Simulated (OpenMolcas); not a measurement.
# Au³⁺ among point charges: CASSCF and CASPT2 levels and susceptibility

How does a field of 5 point charges split the states of Au³⁺, and what χT follows?

Program: OpenMolcas 26.06. Level of theory: state-averaged CASSCF and CASPT2, spin-orbit coupling by RASSI with atomic mean-field integrals. These are calculated values, not measurements, unless marked.

### 1 The system

- Species: Au³⁺ (gold, Z = 79, 76 electrons)
- Basis: ANO-RCC-VTZP [8s7p5d3f1g], 84 functions
- Scalar Hamiltonian: DKH2, point nucleus
- Inactive shells: 1s 2s 2p 3s 3p 3d 4s 4p 4d 4f 5s 5p
- Active space: 8 electrons in 5 orbitals (5d)
- Some configurations of this space: 5d⁸
- Orbitals: optimised for each spin and parity, averaged over all roots

Outer shells as boxes (Hund's rule):

5d8
```
5d [↑↓][↑↓][↑↓][↑ ][↑ ]
```

The ion sits among 5 point charges of -1.6 e arranged as a trigonal bipyramid (D3h), 1.9 Å from the ion, with the axial distance 1.729 Å.

The work runs as a chain of OpenMolcas steps in one folder; each step below is one input file. Labels, J, g values, rates, χT and fits are worked out afterwards by a script from the matrices that RASSI stores.

### 2 One- and two-electron integrals

a.inp

```
&GATEWAY
Coord
1

Au 0.0 0.0 0.0
Basis=ANO-RCC-VTZP
Group=NoSym
NoMove
AngMom=0.0 0.0 0.0
AMFI
XField
5 Angstrom 0
1.900000 0.000000 0.000000 -1.600000
-0.950000 1.645448 0.000000 -1.600000
-0.950000 -1.645448 0.000000 -1.600000
0.000000 0.000000 1.729000 -1.600000
0.000000 0.000000 -1.729000 -1.600000
&SEWARD
```

Run with:

```sh
$ OMP_NUM_THREADS=1 MOLCAS_MEM=1689 MOLCAS_PROJECT=a pymolcas a.inp > a.log
```

What it wrote:

```text
Basis set label: AU.ANO-RCC...8S7P5D3F1G.

      Electronic valence basis set:
      ------------------
      Associated Effective Charge  79.000000 au
      Associated Actual Charge     79.000000 au
      Nuclear Model: Point charge

      Shell  nPrim  nBasis  Cartesian Spherical Contaminant
         s      24       8        X
         p      21       7        X
         d      15       5                 X
         f      11       3                 X
         g       4       1                 X
                  Relativistic Douglas-Kroll-Hess integrals:
                    - DKH order of Hamiltonian: 2
                    - DKH order of Properties : 0
                  Atomic mean-field integrals
```

### 3 Reference wave functions, triplets, 10 roots

a.inp

```
&RASSCF
FileOrb=start.orb
Symmetry=1
Spin=3
nActEl=8 0 0
Inactive=34
Ras2=5
CIRoot=10 10 1
SDav=10
CIMx=300
Iter=120 100
PrWF=0.3
OrbListing=Nothing
MaxOrb=0
>>> COPY $Project.JobIph JOB001
```

start.orb holds the contracted functions of the basis, ordered by shell, or the orbitals of the step before.

What it wrote (excerpt; [...] marks lines left out):

```text
[...]
      Number of active orbitals                  5
[...]
      Spin quantum number                      1.0
[...]
      Active orbitals                            5
[...]
      Number of CSFs                            10
      Number of root(s) required                10
[...]
      Convergence after 11 iterations
[...]
      Natural orbitals and occupation numbers for root  1
      sym 1:   1.000000   2.000000   1.000000   2.000000   2.000000
      Natural orbitals and occupation numbers for root  2
      sym 1:   2.000000   2.000000   1.000000   2.000000   1.000000
      Natural orbitals and occupation numbers for root  3
      sym 1:   2.000000   1.898262   1.101738   1.101738   1.898262
::    RASSCF root number  1 Total energy: -18998.53745407
::    RASSCF root number  2 Total energy: -18998.53745407
::    RASSCF root number  3 Total energy: -18998.52371253
[...]
::    RASSCF root number  7 Total energy: -18998.48741195
::    RASSCF root number  8 Total energy: -18998.44667341
::    RASSCF root number  9 Total energy: -18998.44667341
::    RASSCF root number 10 Total energy: -18998.42054020
```

### 4 CASSCF: singlets, 15 roots

a.inp

```
&RASSCF
FileOrb=start.orb
Symmetry=1
Spin=1
nActEl=8 0 0
Inactive=34
Ras2=5
CIRoot=15 15 1
SDav=15
CIMx=300
Iter=120 100
PrWF=0.3
OrbListing=Nothing
MaxOrb=0
>>> COPY $Project.JobIph JOB002
```

What it wrote (excerpt; [...] marks lines left out):

```text
[...]
      Number of active orbitals                  5
[...]
      Spin quantum number                      0.0
[...]
      Active orbitals                            5
[...]
      Number of CSFs                            15
      Number of root(s) required                15
[...]
      Convergence after  7 iterations
[...]
      Natural orbitals and occupation numbers for root  1
      sym 1:   1.902920   1.997624   0.198912   1.997624   1.902920
      Natural orbitals and occupation numbers for root  2
      sym 1:   1.949531   1.949531   1.050469   1.050469   2.000000
      Natural orbitals and occupation numbers for root  3
      sym 1:   1.949531   1.050469   1.050469   1.949531   2.000000
::    RASSCF root number  1 Total energy: -18998.51979180
::    RASSCF root number  2 Total energy: -18998.47416980
::    RASSCF root number  3 Total energy: -18998.47416980
[...]
::    RASSCF root number 12 Total energy: -18998.40234921
::    RASSCF root number 13 Total energy: -18998.39630405
::    RASSCF root number 14 Total energy: -18998.39630405
::    RASSCF root number 15 Total energy: -18998.28725274
```

### 5 RASSI: spin-orbit coupling between the states

a.inp

```
&RASSI
NrOfJobIphs=2 10 15
1 2 3 4 5 6 7 8 9 10
1 2 3 4 5 6 7 8 9 10 11 12 13 14 15
IphNames
JOB001
JOB002
EJob
SpinOrbit
DIPRint=1.0
SOCoupling=1000.0
Subsets=2
Property=9
'ANGMOM' 1 'ANGMOM' 2 'ANGMOM' 3 'MLTPL  1' 1 'MLTPL  1' 2 'MLTPL  1' 3
'AMFI' 1 'AMFI' 2 'AMFI' 3
SOProperty=3
'ANGMOM' 1 'ANGMOM' 2 'ANGMOM' 3
```

What it wrote (excerpt; [...] marks lines left out):

```text
SPIN-FREE ENERGIES:
  (Shifted by EMIN (a.u.) =     -18998.5374540731)
 SF State       Relative EMIN(au)   Rel lowest level(eV)    D:o, cm**(-1)      L_eff
     1             0.0000000000        0.0000000000              0.0000         3.0
     2             0.0000000062        0.0000001700              0.0014         3.0
     3             0.0137415449        0.3739264870           3015.9205         2.7
     4             0.0137415449        0.3739264870           3015.9205         2.7
    11             0.0176622730        0.4806149334           3876.4209         2.9
     5             0.0440369598        1.1983067233           9664.9955         3.0
     6             0.0497728266        1.3543876089          10923.8728         3.0
     7             0.0500421249        1.3617155896          10982.9769         3.0
    12             0.0632842712        1.7220527458          13889.2921         3.2
    13             0.0632842712        1.7220527458          13889.2921         3.2
[...]
Eigenvalues of complex Hamiltonian:
   -----------------------------------
  (Shifted by EMIN (a.u.) =     -18998.5374540731)
 SO State       Relative EMIN(au)   Rel lowest level(eV)    D:o, cm**(-1)     J-value
     1            -0.0347122674        0.0000000000              0.0000         2.8
     2            -0.0347047059        0.0002057587              1.6596         2.8
     3            -0.0327638390        0.0530194395            427.6306         3.4
     4            -0.0327638351        0.0530195458            427.6315         3.4
     5            -0.0296219060        0.1385157912           1117.2052         3.3
     6            -0.0247056949        0.2722927087           2196.1888         3.7
     7            -0.0247056948        0.2722927129           2196.1888         3.7
     8             0.0070565697        1.1365879605           9167.2001         1.5
     9             0.0070565704        1.1365879799           9167.2003         1.5
    10             0.0076606143        1.1530248497           9299.7726         1.5
    11             0.0076606143        1.1530248515           9299.7726         1.5
[...]
```

Time for these steps: 13 s (1 thread, shared host).

States without spin-orbit coupling:

| state | degeneracy | E (cm-1) | free-ion L (%) |
| --- | --- | --- | --- |
| 3E | 2 | 0 | F (100) |
| 3E | 2 | 3016 | F (84) |
| 1A1 | 1 | 3876 | D (53) |
| 3A2 | 1 | 9665 | F (99) |
| 3A1 | 1 | 10924 | F (100) |
| 3A2 | 1 | 10983 | F (100) |
| 1E | 2 | 13889 | G (57) |
| 1E | 2 | 16408 | D (82) |
| 3E | 2 | 19924 | P (84) |
| 1E | 2 | 25215 | D (57) |
| 1E | 2 | 25610 | G (82) |
| 3A2 | 1 | 25660 | P (99) |
| 1A1 | 1 | 25851 | G (55) |
| 1A1 | 1 | 29523 | G (100) |
| 1A2 | 1 | 29652 | G (100) |
| 1E | 2 | 30979 | G (100) |
| 1A1 | 1 | 54913 | S (96) |

With spin-orbit coupling:

| E (cm-1) | Degeneracy | Label | 2S+1 | g |
| --- | --- | --- | --- | --- |
| 0.0 | 1 | A2 | 3 |  |
| 1.7 | 1 | A1 | 3 |  |
| 427.6 | 2 | E | 3 | 0.00 0.00 4.78 |
| 1117 | 1 | A1 | 3 |  |
| 2196 | 2 | E | 3 | 0.00 0.00 1.79 |
| 9167 | 2 | E | 3 | 0.00 0.00 4.77 |
| 9300 | 2 | E | 3 | 0.00 0.00 9.71 |
| 10815 | 1 | A1 | 3 |  |
| 13332 | 2 | E | 3 | 0.00 0.00 1.22 |
| 13390 | 1 | A2 | 3 |  |
| 16734 | 2 | E | 3 | 0.00 0.00 2.53 |
| 17639 | 2 | E | 3 | 0.00 0.00 3.94 |
| 19818 | 1 | A2 | 3 |  |
| 19871 | 1 | A1 | 3 |  |
| 21255 | 2 | E | 3 | 0.00 0.00 2.44 |
| 23213 | 1 | A1 | 1 |  |
| 26786 | 2 | E | 3 | 0.00 0.00 4.46 |
| 27368 | 2 | E | 1 | 0.00 0.00 2.24 |
| 28984 | 1 | A1 | 3 |  |
| 29697 | 1 | A1 | 3 |  |
| 30244 | 1 | A2 | 3 |  |
| 32057 | 2 | E | 1 | 0.00 0.00 4.05 |
| 34408 | 2 | E | 3 | 0.00 0.00 3.44 |
| 38031 | 1 | A1 | 1 |  |

Labels of spin-orbit levels are those of the rotation subgroup (D3 for D3h). Principal g values are given for doublets only; a zero marks a field direction without first-order Zeeman splitting.

Powder χT (cm³ K/mol): 1.70 at 2 K, 1.87 at 5 K, 1.92 at 10 K, 1.97 at 20 K, 2.10 at 50 K, 2.31 at 100 K, 2.48 at 150 K, 2.62 at 200 K, 2.71 at 250 K, 2.77 at 300 K.

Orbitals of the lowest block (energies include the constant potential of the surroundings):

| shell | space | energy (hartree) | mean occupation | ⟨r²⟩ (bohr²) |
| --- | --- | --- | --- | --- |
| 1s | inactive | -2975.0420 | 2.000 | 0.000362 |
| 2s | inactive | -530.1580 | 2.000 | 0.00591 |
| 2p | inactive | -460.6719 | 6.000 | 0.00497 |
| 3s | inactive | -126.9549 | 2.000 | 0.0385 |
| 3p | inactive | -106.3247 | 6.000 | 0.0394 |
| 3d | inactive | -83.1111 | 10.000 | 0.0330 |
| 4s | inactive | -28.1747 | 2.000 | 0.187 |
| 4p | inactive | -21.2515 | 6.000 | 0.212 |
| 4d | inactive | -12.5363 | 10.000 | 0.242 |
| 4f | inactive | -2.8758 | 14.000 | 0.296 |
| 5s | inactive | -3.7346 | 2.000 | 0.988 |
| 5p | inactive | -1.7774 | 6.000 | 1.28 |
| 5d | RAS2 |  | 8.000 | 2.44 |

### 6 CASPT2: IPEA 0.25, imaginary shift 0.1 (closed shells correlated: 4f 5s 5p)

a.inp

```
>>> COPY JOB001 $Project.JobIph
&CASPT2
Multistate=10 1 2 3 4 5 6 7 8 9 10
NoMult
Frozen=23
IPEA=0.25
Imaginary=0.1
MaxIter=60
WThr=0.0 0.3 0.05
PrWF=0.5
NoMix
>>> COPY JOB002 $Project.JobIph
&CASPT2
Multistate=15 1 2 3 4 5 6 7 8 9 10 11 12 13 14 15
NoMult
Frozen=23
IPEA=0.25
Imaginary=0.1
MaxIter=60
WThr=0.0 0.3 0.05
PrWF=0.5
NoMix
```

Run with:

```sh
$ OMP_NUM_THREADS=1 MOLCAS_MEM=1689 MOLCAS_PROJECT=a pymolcas a.inp > a.log
```

What it wrote:

```text
Orbital specifications:
      -----------------------

      Symmetry species                           1
                                                 a
      Frozen orbitals                           23
      Inactive orbitals                         11
      Active orbitals                            5
      Secondary orbitals                        45
      Deleted orbitals                           0
      Number of basis functions                 84
Type of calculation                        SS-CASPT2
      Fock operator                              state-specific
      IPEA shift                                 0.25
      Real shift                                 0.00
      Imaginary shift                            0.10
      The input orbitals will be transformed to quasi-canonical
Reference energy:      -18998.5374540731
      E2 (Non-variational):      -0.5553874191
      Shift correction:          -0.0001652408
      E2 (Variational):          -0.5555526599
      Total energy:          -18999.0930067330
      Residual norm:              0.0000001187
      Reference weight:           0.92471
      Contributions to the CASPT2 correlation energy
      Active & Virtual Only:         -0.1872080890
      One Inactive Excited:          -0.2091130763
      Two Inactive Excited:          -0.1590662539
Reference energy:      -18998.5374540668
      E2 (Non-variational):      -0.5550299020
      Shift correction:          -0.0001644889
      E2 (Variational):          -0.5551943909
      Total energy:          -18999.0926484577
      Residual norm:              0.0000001140
      Reference weight:           0.92481
      Contributions to the CASPT2 correlation energy
      Active & Virtual Only:         -0.1871627912
      One Inactive Excited:          -0.2088397275
      Two Inactive Excited:          -0.1590273833
::    CASPT2 Root  1     Total energy: -18999.09300673
::    CASPT2 Root  2     Total energy: -18999.09264846
::    CASPT2 Root  3     Total energy: -18999.08288866
::    CASPT2 Root  4     Total energy: -18999.08288650
::    CASPT2 Root  5     Total energy: -18999.04904017
::    CASPT2 Root  6     Total energy: -18999.04532716
::    CASPT2 Root  7     Total energy: -18999.04521857
::    CASPT2 Root  8     Total energy: -18999.01940050
::    CASPT2 Root  9     Total energy: -18999.01937259
::    CASPT2 Root 10     Total energy: -18998.99343568
Orbital specifications:
      -----------------------

      Symmetry species                           1
                                                 a
      Frozen orbitals                           23
      Inactive orbitals                         11
      Active orbitals                            5
      Secondary orbitals                        45
      Deleted orbitals                           0
      Number of basis functions                 84
Type of calculation                        SS-CASPT2
      Fock operator                              state-specific
      IPEA shift                                 0.25
      Real shift                                 0.00
      Imaginary shift                            0.10
      The input orbitals will be transformed to quasi-canonical
Reference energy:      -18998.5197918000
      E2 (Non-variational):      -0.5609947010
      Shift correction:          -0.0001611374
      E2 (Variational):          -0.5611558384
      Total energy:          -18999.0809476384
      Residual norm:              0.0000007852
      Reference weight:           0.92387
      Contributions to the CASPT2 correlation energy
      Active & Virtual Only:         -0.1944275147
      One Inactive Excited:          -0.2048639065
      Two Inactive Excited:          -0.1617032799
Reference energy:      -18998.4741698019
      E2 (Non-variational):      -0.5670208112
      Shift correction:          -0.0001796048
      E2 (Variational):          -0.5672004161
      Total energy:          -18999.0413702180
      Residual norm:              0.0000001230
      Reference weight:           0.92153
      Contributions to the CASPT2 correlation energy
      Active & Virtual Only:         -0.1967232293
      One Inactive Excited:          -0.2091911921
      Two Inactive Excited:          -0.1611063899
::    CASPT2 Root  1     Total energy: -18999.08094764
::    CASPT2 Root  2     Total energy: -18999.04137022
::    CASPT2 Root  3     Total energy: -18999.04137083
::    CASPT2 Root  4     Total energy: -18999.03228028
::    CASPT2 Root  5     Total energy: -18999.03227622
::    CASPT2 Root  6     Total energy: -18998.99449762
::    CASPT2 Root  7     Total energy: -18998.99448096
::    CASPT2 Root  8     Total energy: -18998.99027002
::    CASPT2 Root  9     Total energy: -18998.99006279
::    CASPT2 Root 10     Total energy: -18998.99175195
::    CASPT2 Root 11     Total energy: -18998.97634947
::    CASPT2 Root 12     Total energy: -18998.97585611
::    CASPT2 Root 13     Total energy: -18998.96752807
::    CASPT2 Root 14     Total energy: -18998.96760027
::    CASPT2 Root 15     Total energy: -18998.87671066
```

This run took 28 s in all on 1 thread, shared host.

SS-CASPT2: lowest energy less the reference's lowest, -0.5554 hartree; reference weights 0.916 to 0.925.

States without spin-orbit coupling:

| state | degeneracy | E (cm-1) | free-ion L (%) |
| --- | --- | --- | --- |
| 3E | 2 | 0 | F (100) |
| 3E | 2 | 2182 | F (84) |
| 1A1 | 1 | 2607 | D (53) |
| 3A2 | 1 | 9610 | F (99) |
| 3A1 | 1 | 10425 | F (100) |
| 3A2 | 1 | 10449 | F (100) |
| 1E | 2 | 11294 | G (57) |
| 1E | 2 | 13289 | D (82) |
| 3E | 2 | 16118 | P (84) |
| 1E | 2 | 21583 | D (57) |
| 3A2 | 1 | 21814 | P (99) |
| 1A1 | 1 | 22184 | G (55) |
| 1E | 2 | 22532 | G (82) |
| 1A1 | 1 | 25564 | G (100) |
| 1A2 | 1 | 25672 | G (100) |
| 1E | 2 | 27492 | G (100) |
| 1A1 | 1 | 47432 | S (96) |

With spin-orbit coupling:

```json
{"E (cm-1)": "0", "Degeneracy": "1", "Label": "A1", "2S+1": "3", "g": ""}
{"E (cm-1)": "1", "Degeneracy": "1", "Label": "A2", "2S+1": "3", "g": ""}
{"E (cm-1)": "58", "Degeneracy": "2", "Label": "E", "2S+1": "3", "g": "0.00 0.00 4.84"}
{"E (cm-1)": "310", "Degeneracy": "1", "Label": "A1", "2S+1": "3", "g": ""}
{"E (cm-1)": "1650", "Degeneracy": "2", "Label": "E", "2S+1": "3", "g": "0.00 0.00 1.82"}
{"E (cm-1)": "7700", "Degeneracy": "2", "Label": "E", "2S+1": "3", "g": "0.00 0.00 4.87"}
{"E (cm-1)": "8800", "Degeneracy": "2", "Label": "E", "2S+1": "3", "g": "0.00 0.00 9.87"}
{"E (cm-1)": "9830", "Degeneracy": "1", "Label": "A1", "2S+1": "3", "g": ""}
{"E (cm-1)": "12140", "Degeneracy": "2", "Label": "E", "2S+1": "3", "g": "0.00 0.00 1.59"}
{"E (cm-1)": "12690", "Degeneracy": "1", "Label": "A2", "2S+1": "3", "g": ""}
{"E (cm-1)": "15520", "Degeneracy": "2", "Label": "E", "2S+1": "3", "g": "0.00 0.00 1.93"}
{"E (cm-1)": "16090", "Degeneracy": "2", "Label": "E", "2S+1": "3", "g": "0.00 0.00 4.20"}
{"E (cm-1)": "19370", "Degeneracy": "2", "Label": "E", "2S+1": "3", "g": "0.00 0.00 2.52"}
{"E (cm-1)": "19480", "Degeneracy": "1", "Label": "A2", "2S+1": "3", "g": ""}
{"E (cm-1)": "19500", "Degeneracy": "1", "Label": "A1", "2S+1": "3", "g": ""}
{"E (cm-1)": "21280", "Degeneracy": "1", "Label": "A1", "2S+1": "1", "g": ""}
{"E (cm-1)": "24360", "Degeneracy": "2", "Label": "E", "2S+1": "3", "g": "0.00 0.00 4.58"}
{"E (cm-1)": "25100", "Degeneracy": "2", "Label": "E", "2S+1": "1", "g": "0.00 0.00 2.38"}
{"E (cm-1)": "25530", "Degeneracy": "1", "Label": "A1", "2S+1": "3", "g": ""}
{"E (cm-1)": "26510", "Degeneracy": "1", "Label": "A1", "2S+1": "3", "g": ""}
{"E (cm-1)": "26570", "Degeneracy": "1", "Label": "A2", "2S+1": "3", "g": ""}
{"E (cm-1)": "29350", "Degeneracy": "2", "Label": "E", "2S+1": "1", "g": "0.00 0.00 3.90"}
{"E (cm-1)": "30780", "Degeneracy": "2", "Label": "E", "2S+1": "3", "g": "0.00 0.00 3.48"}
{"E (cm-1)": "34310", "Degeneracy": "1", "Label": "A1", "2S+1": "1", "g": ""}
```

Powder χT (cm³ K/mol): 1.87 at 2 K, 2.02 at 5 K, 2.19 at 10 K, 2.46 at 20 K, 2.75 at 50 K, 2.77 at 100 K, 2.74 at 150 K, 2.72 at 200 K, 2.71 at 250 K, 2.71 at 300 K.

### 7 The methods side by side

A. CASSCF
B. SS-CASPT2, IPEA 0.25, imaginary shift 0.1 (closed shells correlated: 4f 5s 5p)

| method | ground state | first state of that spin (cm-1) | first gap with spin-orbit (cm-1) | χT at 300 K |
| --- | --- | --- | --- | --- |
| A | 3E | 3E 3016 | 1.7 | 2.77 |
| B | 3E | 3E 2182 | 1.0 | 2.71 |

### 8 Outcome

| quantity | value |
| --- | --- |
| method | SS-CASPT2, IPEA 0.25, imaginary shift 0.1 (closed shells correlated: 4f 5s 5p) |
| spin-free ground state | 3E, 2-fold in its orbital part |
| first state of the same spin within the active space | 3E at 2180 cm⁻¹ |
| lowest level | 1-fold A1 |
| next level | 1.0 cm⁻¹ |
| χT at 300 K | 2.71 cm³ K/mol |
| effective moment at 300 K | 4.66 μB |

Cost by method:

| method | time of its own steps | time with the reference |
| --- | --- | --- |
| A. CASSCF | 13 s | 13 s |
| B. SS-CASPT2, IPEA 0.25, imaginary shift 0.1, +4f 5s 5p | 28 s | 40 s |

Times are of one thread on a shared host.

The spin-free ground state (3E) comes to 100 % from free-ion F terms and keeps the highest spin of the shell. χT at 300 K is 2.71, against 1.00 cm³ K/mol for the spin alone, so orbital moment adds to it. CASPT2 does not keep the components of a term degenerate, and the means are used. The field of point charges can differ much from that of real complexes. Point charges carry no covalency, so the field is a model and not that of real ligands.
